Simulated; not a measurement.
# NaVF3: what changed settings do, part 2 of 4

The task: vary one input for NaVF3 at random, run each variation, and where one fails, undo its changes one group at a time.

DFT PBE, scalar-relativistic, plane waves, PAW for the reference; the trials change it, as their inputs show. Earlier steps stand in the parts before.

These settings were drawn at random to show what each does; none of the numbers is a converged property of the crystal.

The input of step 2, to which the differences refer:

```yaml
crystal:
  lattice:
    - [4.167837, 0.0, 0.0]
    - [0.0, 4.167837, 0.0]
    - [0.0, 0.0, 4.167837]
  atoms:
    - { symbol: Na, position: [0.0, 0.0, 0.0] }
    - { symbol: V, position: [0.5, 0.5, 0.5], spin: 2.0 }
    - { symbol: F, position: [0.0, 0.5, 0.5] }
    - { symbol: F, position: [0.5, 0.0, 0.5] }
    - { symbol: F, position: [0.5, 0.5, 0.0] }
basis:
  ecutwfc: 420
kpoints:
  mp_grid: { grid: [4, 4, 4] }
hamiltonian:
  xc: pbe
scf:
  occupations: { method: gaussian, width: 0.1 }
  lower_state_search: "off"
output:
  forces: true
  stress: true
  eigenvalues: true
  populations: true
magnetization:
  spin_polarized: true
```

## (3) Trial 1

File input.yaml:

```yaml
crystal:
  lattice:
    - [4.4534577449, 0.0, 0.0]
    - [0.0, 4.4534577449, 0.0]
    - [0.0, 0.0, 4.4534577449]
  atoms:
    - { symbol: Na, position: [0.0, 0.0, 0.0] }
    - { symbol: V, position: [0.5, 0.5, 0.5], spin: 2.44 }
    - { symbol: F, position: [0.0, 0.5, 0.5] }
    - { symbol: F, position: [0.5, 0.0, 0.5] }
    - { symbol: F, position: [0.5, 0.5, 0.0] }
basis:
  ecutwfc: 420
kpoints:
  mp_grid: { grid: [2, 2, 2] }
hamiltonian:
  xc: pbe
scf:
  occupations: { method: methfessel_paxton, width: "0.005 Ry" }
  lower_state_search: "off"
output:
  forces: true
  stress: true
  eigenvalues: true
  populations: true
magnetization:
  spin_polarized: true
```

The run is started by

```console
dft run input.yaml --threads 1 --pin off --max-ram 1331MiB --backend cpu --events-out ev --progress --plain --runs-dir out
```

Log:

```text
Warning: RAYON_NUM_THREADS=1 ignored (pool sized by the plan → 1); use --threads N
Engine: dft, x86_64-unknown-linux-gnu
Pseudopotentials: kind: paw
Pseudopotential: Na, paw, valence charge 9, recommended cutoff 420 eV (normal), Na.paw
Pseudopotential: V, paw, valence charge 13, recommended cutoff 420 eV (normal), V.paw
Pseudopotential: F, paw, valence charge 7, recommended cutoff 420 eV (normal), F.paw
Functional definition: PBE
  parameter kappa = 0.804
  parameter beta = 0.06672455060314922
  exchange = pbe_x(kappa = kappa, mu = beta*pi^2/3)
  correlation = pbe_c(beta = beta)
Crystal: 5 atoms, lattice volume = 88.327 Å³
Basis set: ecut = 420 eV, 1743 PW (Γ), exchange–correlation on 60×60×60 points (8 copies of the dense FFT grid, shifted against one another)
Bands: 28, of which v1, the nominal top of the filled ones, is band 22 counted from 1 (21 counted from 0)
Symmetry: 48 space group operations
Space group: Pm-3m (ITA 221), of the structure as read, at distance tolerance 4.5e-5 Å
Magnetic group: BNS 221.92 (UNI 1594), of the structure as read, at distance tolerance 4.5e-5 Å
k-points: 4 of 8
Non-local potential: Na, projectors of the file, l = 0: 3, l = 1: 2, l = 2: 1
Non-local potential: V, projectors of the file, l = 0: 3, l = 1: 2, l = 2: 3, l = 3: 1
Non-local potential: F, projectors of the file, l = 0: 2, l = 1: 2, l = 2: 1
PAW form: soft (Blöchl's): semilocal exchange-correlation on the pseudo side does not see the compensation charge
PAW one-centre angular grid: Na, 110 points (default); XC on 64 Gauss nodes
PAW one-centre angular grid: V, 590 points (default); XC on 64 Gauss nodes
PAW one-centre angular grid: F, 110 points (default); XC on 64 Gauss nodes
Initial density: superposition of atomic densities (chi_scale 0.1, normalization cell, long waves kept (reshape's long-wave potential 0.03 eV rms))
Starting moments: Σ|m| = 2.44 μB on 1 of 5 sites
Initial wavefunctions: pseudopotential atomic-orbital guess
Functional: x = pbe(κ = 0.804, μ = 0.2195149727645171), c = pbe(β = 0.06672455060314922)
SCF iter   1: F=—  HF=-6842.953440 eV  |F-HF|=—  |Δ(HF+E_count)|=         —  Δρ=2.72e-1 (↑2.29e-1 ↓2.72e-1)  dr2=2.63e2  dr2_m=4.91e-1  M=1.761 μB ∫|m|=1.761 μB  β_m=0.30  ethr=3.10e-3  ⟨swp⟩=5.6  Hψ=873  notcnv=0
preconditioner: auto → Resta (q_TF=auto, 2.420 Å⁻¹)  ε∞=6.0  [insulator: Δε(μ)=0.077 eV  Ē_g=9.202 eV  σ=0.068 eV  W_gap=0.77  n_scr=18 (ndim 8)  ℏωp=20.5 eV  f_vac=0.046  D(μ)=15.85/eV (n_scr^D=256)  ε∞_Penn≈6.0]
spin=Collinear: Resta preconditioning applied to the charge; magnetization (m = ρ↑ − ρ↓) channel mixes plain (no charge-response kernel on spin).
SCF iter   2: F=—  HF=-6836.649334 eV  |F-HF|=—  |Δ(HF+E_count)|=    6.30e0  S|Δr|=    0.00e0  Δρ=1.90e-1 (↑1.90e-1 ↓9.16e-2)  dr2=7.61e1  dr2_m=3.26e0  M=0.250 μB ∫|m|=0.399 μB  β_m=0.30  ethr=3.10e-3  ⟨swp⟩=4.4  Hψ=701  notcnv=0  defer=15
SCF iter   3: F=—  HF=-6827.421932 eV  |F-HF|=—  |Δ(HF+E_count)|=    9.23e0  S|Δr|=    0.00e0  Δρ=5.51e-2 (↑5.08e-2 ↓5.51e-2)  dr2=4.32e0  dr2_m=7.91e-1  M=2.750 μB ∫|m|=2.766 μB  β_m=1.00  ethr=3.10e-3  ⟨swp⟩=3.6  Hψ=555  notcnv=0  defer=9
SCF iter   4: F=—  HF=-6827.075221 eV  |F-HF|=—  |Δ(HF+E_count)|=   3.47e-1  S|Δr|=    0.00e0  Δρ=2.34e-2 (↑2.27e-2 ↓2.34e-2)  dr2=1.30e0  dr2_m=1.28e-2  M=2.750 μB ∫|m|=2.801 μB  β_m=1.00  ethr=3.10e-3  ⟨swp⟩=2.6  Hψ=453  notcnv=0  defer=8
SCF iter   5: F=—  HF=-6827.230113 eV  |F-HF|=—  |Δ(HF+E_count)|=   1.55e-1  S|Δr|=    0.00e0  Δρ=2.55e-2 (↑2.55e-2 ↓1.40e-2)  dr2=8.09e-1  dr2_m=1.02e-1  M=3.000 μB ∫|m|=3.060 μB  β_m=1.00  ethr=3.02e-3  ⟨swp⟩=2.5  Hψ=473  notcnv=0  defer=11
SCF iter   6: F=—  HF=-6827.141119 eV  |F-HF|=—  |Δ(HF+E_count)|=   8.90e-2  S|Δr|=    0.00e0  Δρ=5.49e-3 (↑5.49e-3 ↓4.69e-3)  dr2=9.93e-2  dr2_m=4.96e-4  M=3.000 μB ∫|m|=3.056 μB  β_m=1.00  ethr=1.88e-3  ⟨swp⟩=2.2  Hψ=345  notcnv=0  defer=11
SCF iter   7: F=—  HF=-6827.211053 eV  |F-HF|=—  |Δ(HF+E_count)|=   6.99e-2  S|Δr|=    0.00e0  Δρ=2.81e-3 (↑2.81e-3 ↓2.64e-3)  dr2=3.64e-2  dr2_m=1.34e-4  M=3.000 μB ∫|m|=3.056 μB  β_m=0.30  ethr=2.31e-4  ⟨swp⟩=2.0  Hψ=352  notcnv=0  defer=12
Mixer restart at iter 7: flushing history
spin-set hold released at iteration 7 (site moments contracting): the magnetisation degrees of freedom join the quasi-Newton model from the next iteration; the mixer history was flushed
SCF iter   8: F=—  HF=-6827.249416 eV  |F-HF|=—  |Δ(HF+E_count)|=   3.84e-2  S|Δr|=    0.00e0  Δρ=1.91e-3 (↑1.87e-3 ↓1.91e-3)  dr2=1.56e-2  dr2_m=2.78e-4  M=3.000 μB ∫|m|=3.049 μB  β_m=0.57  ethr=8.45e-5  ⟨swp⟩=2.0  Hψ=261  notcnv=0  defer=12
SCF iter   9: F=—  HF=-6827.291171 eV  |F-HF|=—  |Δ(HF+E_count)|=   4.18e-2  S|Δr|=    0.00e0  Δρ=1.56e-3 (↑1.56e-3 ↓5.90e-4)  dr2=7.65e-3  dr2_m=2.90e-4  M=3.000 μB ∫|m|=3.053 μB  β_m=0.53  ethr=3.63e-5  ⟨swp⟩=2.1  Hψ=383  notcnv=0  defer=12
SCF iter  10: F=—  HF=-6827.292096 eV  |F-HF|=—  |Δ(HF+E_count)|=   9.25e-4  S|Δr|=    0.00e0  Δρ=1.03e-3 (↑1.03e-3 ↓3.63e-4)  dr2=1.06e-3  dr2_m=2.05e-4  M=3.000 μB ∫|m|=3.047 μB  β_m=0.77  ethr=1.78e-5  ⟨swp⟩=2.0  Hψ=264  notcnv=0  defer=12
SCF iter  11: F=—  HF=-6827.292806 eV  |F-HF|=—  |Δ(HF+E_count)|=   7.09e-4  S|Δr|=    0.00e0  Δρ=5.38e-4 (↑5.38e-4 ↓2.36e-4)  dr2=8.00e-4  dr2_m=4.55e-5  M=3.000 μB ∫|m|=3.049 μB  β_m=0.74  ethr=2.45e-6  ⟨swp⟩=2.2  Hψ=322  notcnv=0  defer=12
SCF iter  12: F=—  HF=-6827.292937 eV  |F-HF|=—  |Δ(HF+E_count)|=   1.31e-4  S|Δr|=    0.00e0  Δρ=4.63e-4 (↑4.63e-4 ↓8.83e-5)  dr2=4.29e-4  dr2_m=3.99e-5  M=3.000 μB ∫|m|=3.049 μB  β_m=0.87  ethr=1.86e-6  ⟨swp⟩=1.5  Hψ=218  notcnv=0  defer=12
SCF iter  13: F=—  HF=-6827.292933 eV  |F-HF|=—  |Δ(HF+E_count)|=   4.09e-6  S|Δr|=    0.00e0  Δρ=9.17e-5 (↑9.17e-5 ↓8.50e-5)  dr2=2.17e-5  dr2_m=2.96e-7  M=3.000 μB ∫|m|=3.048 μB  β_m=0.73  ethr=9.98e-7  ⟨swp⟩=1.1  Hψ=213  notcnv=0  defer=12
SCF iter  14: F=—  HF=-6827.290847 eV  |F-HF|=—  |Δ(HF+E_count)|=   2.09e-3  S|Δr|=    0.00e0  Δρ=7.20e-5 (↑7.20e-5 ↓3.17e-5)  dr2=5.87e-6  dr2_m=8.40e-7  M=3.000 μB ∫|m|=3.048 μB  β_m=0.87  ethr=5.04e-8  ⟨swp⟩=2.0  Hψ=394  notcnv=0  defer=12
SCF iter  15: F=—  HF=-6827.290848 eV  |F-HF|=—  |Δ(HF+E_count)|=   8.93e-7  S|Δr|=    0.00e0  Δρ=5.73e-6 (↑5.12e-6 ↓5.73e-6)  dr2=1.30e-7  dr2_m=2.04e-9  M=3.000 μB ∫|m|=3.048 μB  β_m=0.93  ethr=1.36e-8  ⟨swp⟩=1.6  Hψ=225  notcnv=0  defer=12
SCF iter  16: F=-6827.290848 eV  HF=-6827.290848 eV  |F-HF|=4.57e-8  |Δ(HF+E_count)|=   2.88e-8  S|Δr|=    0.00e0  Δρ=6.06e-6 (↑6.06e-6 ↓4.13e-6)  dr2=7.33e-8  dr2_m=3.24e-9  M=3.000 μB ∫|m|=3.048 μB  ethr=2.33e-10  ⟨swp⟩=7.6  Hψ=912  notcnv=0
SCF 1 converged in 16 iterations: F = -6827.290848 eV  dr2 = 7.33e-8
this state was not tested for a lower state beside it, because cold or Methfessel-Paxton smearing, or corrected tetrahedra, fill the levels in a way that the test cannot read (fill_not_monotonic; see scf.lower_state_search)
SCF converged after 16 iterations
Magnetization: 3.0000 μB (23.0000 up, 20.0000 down)
Absolute magnetization: 3.0496 μB (∫|ρ↑−ρ↓|, with the PAW one-centre terms)
Spin contamination: 0.0041 ħ² per cell (⟨S²⟩ above its minimum at these occupations)
Per-site moments (μB) at R_I (Å): [(0.004641750195262789, 1.2989914455979474), (2.355306395457182, 0.918525659885625), (0.022527312262751516, 0.918525659885625), (0.022527312262750496, 0.918525659885625), (0.02252731226275068, 0.918525659885625)]
Free energy (F): -6827.290848 eV
Harris-Foulkes:  -6827.290848 eV  (|F-HF|=4.57e-8)
Internal energy: -6827.290790 eV  (E = F + TS)
E sigma→0 (E₀):  -6827.290834 eV
Entropy (-TS):   -0.000058 eV (-0.012 meV/atom)
Fermi energy:    4.725604 eV
Step filling:    the computed levels leave a gap of 0.0774 eV = 1.1 smearing widths at the electron count; against every level under it full and every level over it empty, smearing changes F+E_penalty+E_count by +1.424 meV and its σ→0 estimate by +1.438 meV
--- Per-component energies (eV) ---
  E_band       = -660.217023
  E_kinetic    = 1066.426381
  E_local      = -4859.162910  (includes V_loc(G=0)·N_el)
  E_nonlocal   = 296.617685
  E_hartree    = 1896.694566
  E_xc         = -404.737210
  E_vxc        = -516.435157  (∫ρ·V_xc dr)
  E_paw        = -1981.181672  (= ΣΔE_a)
  E_vpaw       = -441.050497  (= ΣTr[D̂ρ^β])
  E_aug_tail   = 0.006468  (compensation charges beyond the density's cutoff)
  E_ewald      = -2841.954098
  E_smearing   = -0.000058  (= −TS)
  E_closure    = -0.000000  (closes the sum)
  Σ components = -6827.290848   (vs F -6827.290848, Δ=0.00e0)
--- Forces (eV/Å), atoms counted from 1 ---
  atom   1  Na     0.00000000     0.00000000     0.00000000
  atom   2  V     -0.00000000    -0.00000000    -0.00000000
  atom   3  F      0.00000000    -0.00000000     0.00000000
  atom   4  F     -0.00000000    -0.00000000     0.00000000
  atom   5  F     -0.00000000    -0.00000000     0.00000000
  max |Σ_I F_I| component: 9.99e-26 eV/Å
--- Stress (GPa, compression-positive) ---
       -9.512956       0.000000       0.000000
        0.000000      -9.512956       0.000000
        0.000000       0.000000      -9.512956
  P = ⅓ Tr σ = -9.5130 GPa (-95.130 kbar)
--- Band table (eV; the first three rows and the last of 8) ---
  k-point 0 ↑: bands = ["-60.4485", "-49.1320", "-34.3274", "-34.3274", "-34.3274", "-21.0319", "-21.0319", "-21.0319", "-19.4214", "-19.1690", "-19.1690", "-1.6230", "-1.6230", "-1.6230", "-0.3837", "-0.3837", "-0.3837", "-0.3451", "-0.3451", "-0.3451", "3.9745", "3.9745", "3.9745", "4.7569", "5.4916", "5.4916", "11.0784", "12.3101"]
  k-point 1 ↑: bands = ["-60.4485", "-49.1319", "-34.3355", "-34.3272", "-34.3272", "-21.0373", "-21.0317", "-21.0317", "-19.3312", "-19.1744", "-19.1669", "-2.0493", "-1.4462", "-1.4462", "-0.9825", "-0.7504", "-0.7504", "-0.4742", "-0.3562", "-0.3562", "3.9910", "4.3735", "4.3735", "5.5078", "5.9157", "7.1157", "7.9797", "12.7745"]
  k-point 2 ↑: bands = ["-60.4484", "-49.1319", "-34.3353", "-34.3353", "-34.3270", "-21.0353", "-21.0353", "-21.0315", "-19.2498", "-19.1694", "-19.1694", "-2.3792", "-1.6822", "-1.5815", "-1.2621", "-0.7381", "-0.7381", "-0.6932", "-0.6932", "-0.0195", "4.3849", "4.3849", "4.6690", "5.7438", "7.0247", "8.5337", "9.1779", "9.1779"]
  k-point 3 ↓: bands = ["-57.7892", "-49.1302", "-31.7120", "-31.7120", "-31.7120", "-21.0320", "-21.0320", "-21.0320", "-19.1242", "-19.1242", "-19.1242", "-2.5016", "-1.5672", "-1.5672", "-1.3337", "-1.3337", "-1.3337", "0.0503", "0.0503", "0.0503", "7.6621", "7.6621", "7.6621", "8.2679", "8.2679", "8.5966", "11.2313", "11.2313"]
--- Löwdin populations: 5 sites ---
  site symbol       q [e]    m [muB]
     0     Na      8.1754     0.0110
     1      V     11.7468     2.9273
     2      F      7.6480     0.0172
     3      F      7.6480     0.0172
     4      F      7.6480     0.0172
  spilling = 0.003109 (of n_electrons = 43.000000)
```

Wall time 6.3 s (1 thread of an x86-64 CPU, shared host); peak memory 0.34 GiB.

The run converges in 16 SCF iterations on 4 irreducible k-points: energy 153 meV per atom above the reference, pressure -9.51 GPa, gap between the k-points 0.08 eV, cell moment 3.00 μB. It warns that the state wasn't tested for a lower one.

## (4) Trial 2

input.yaml, as its differences from that of step 2:

```diff
@@ -7,3 +7,3 @@
     - { symbol: Na, position: [0.0, 0.0, 0.0] }
-    - { symbol: V, position: [0.5, 0.5, 0.5], spin: 2.0 }
+    - { symbol: V, position: [0.5, 0.5, 0.5], spin: 2.44 }
     - { symbol: F, position: [0.0, 0.5, 0.5] }
@@ -12,3 +12,3 @@
 basis:
-  ecutwfc: 420
+  ecutwfc: 650
 kpoints:
@@ -20,2 +20,3 @@
   lower_state_search: "off"
+  max_iter: 64
 output:
@@ -27 +28,2 @@
   spin_polarized: true
+relaxation: {}
```

The run is started by

```console
dft run input.yaml --threads 1 --pin off --max-ram 1331MiB --backend cpu --events-out ev --progress --plain --runs-dir out
```

Log:

```text
Error: YAML parse error: error: line 29 column 1: unknown field `relaxation`, expected one of crystal, accuracy, basis, kpoints, hamiltonian, magnetization, projection, total_charge, correlation, batch, efield, external_charges, scf, relax, neb, saddle, md, ramp, phonons, dielectric, real_time, elastic, magnetic_configurations, gw, evaluate, workflow, output, checkpoint, execution
  --> <input>:29:1
   |
27 | magnetization:
28 |   spin_polarized: true
29 | relaxation: {}
   | ^ unknown field `relaxation`, expected one of crystal, accuracy, basis, kpoints, hamiltonian, magnetization, projection, total_charge, correlation, batch, efield, external_charges, scf, relax, neb, saddle, md, ramp, phonons, dielectric, real_time, elastic, magnetic_configurations, gw, evaluate, workflow, output, checkpoint, execution
```

Wall time 0.03 s (1 thread, shared host); peak memory 0.05 GiB.

The program refuses the input.

## (5) Trial 2, without the unknown key

input.yaml, as its differences from that of step 4:

```diff
@@ -28,2 +28 @@
   spin_polarized: true
-relaxation: {}
```

The run is started by

```console
dft run input.yaml --threads 1 --pin off --max-ram 1331MiB --backend cpu --events-out ev --progress --plain --runs-dir out
```

Log, cut to the lines that bear on the results:

```text
[...]
SCF converged after 13 iterations
an eigenvalue changed by more than its tolerance at an iteration that met the thresholds in force, so the SCF went on 1 time: the last check found none over its tolerance
Magnetization: 2.9688 μB (22.9844 up, 20.0156 down)
Absolute magnetization: 3.0180 μB (∫|ρ↑−ρ↓|, with the PAW one-centre terms)
[...]
       -0.000000      -2.413168       0.000000
       -0.000000       0.000000      -2.413168
  P = ⅓ Tr σ = -2.4132 GPa (-24.132 kbar)
--- Band table (eV; the first three rows and the last of 20) ---
[...]
--- Löwdin populations: 5 sites ---
  site symbol       q [e]    m [muB]
     0     Na      8.2100    -0.0002
     1      V     11.8508     2.8800
     2      F      7.6064     0.0247
     3      F      7.6064     0.0247
     4      F      7.6064     0.0247
  spilling = 0.002788 (of n_electrons = 43.000000)
```

It took 15 s on 1 thread of an x86-64 CPU, shared host; peak memory 0.43 GiB.

The run converges in 13 SCF iterations on 10 irreducible k-points: energy 4.10 meV per atom below the reference, pressure -2.41 GPa, no gap on the mesh, cell moment 2.97 μB.

(Continued in part 3 of 4.)
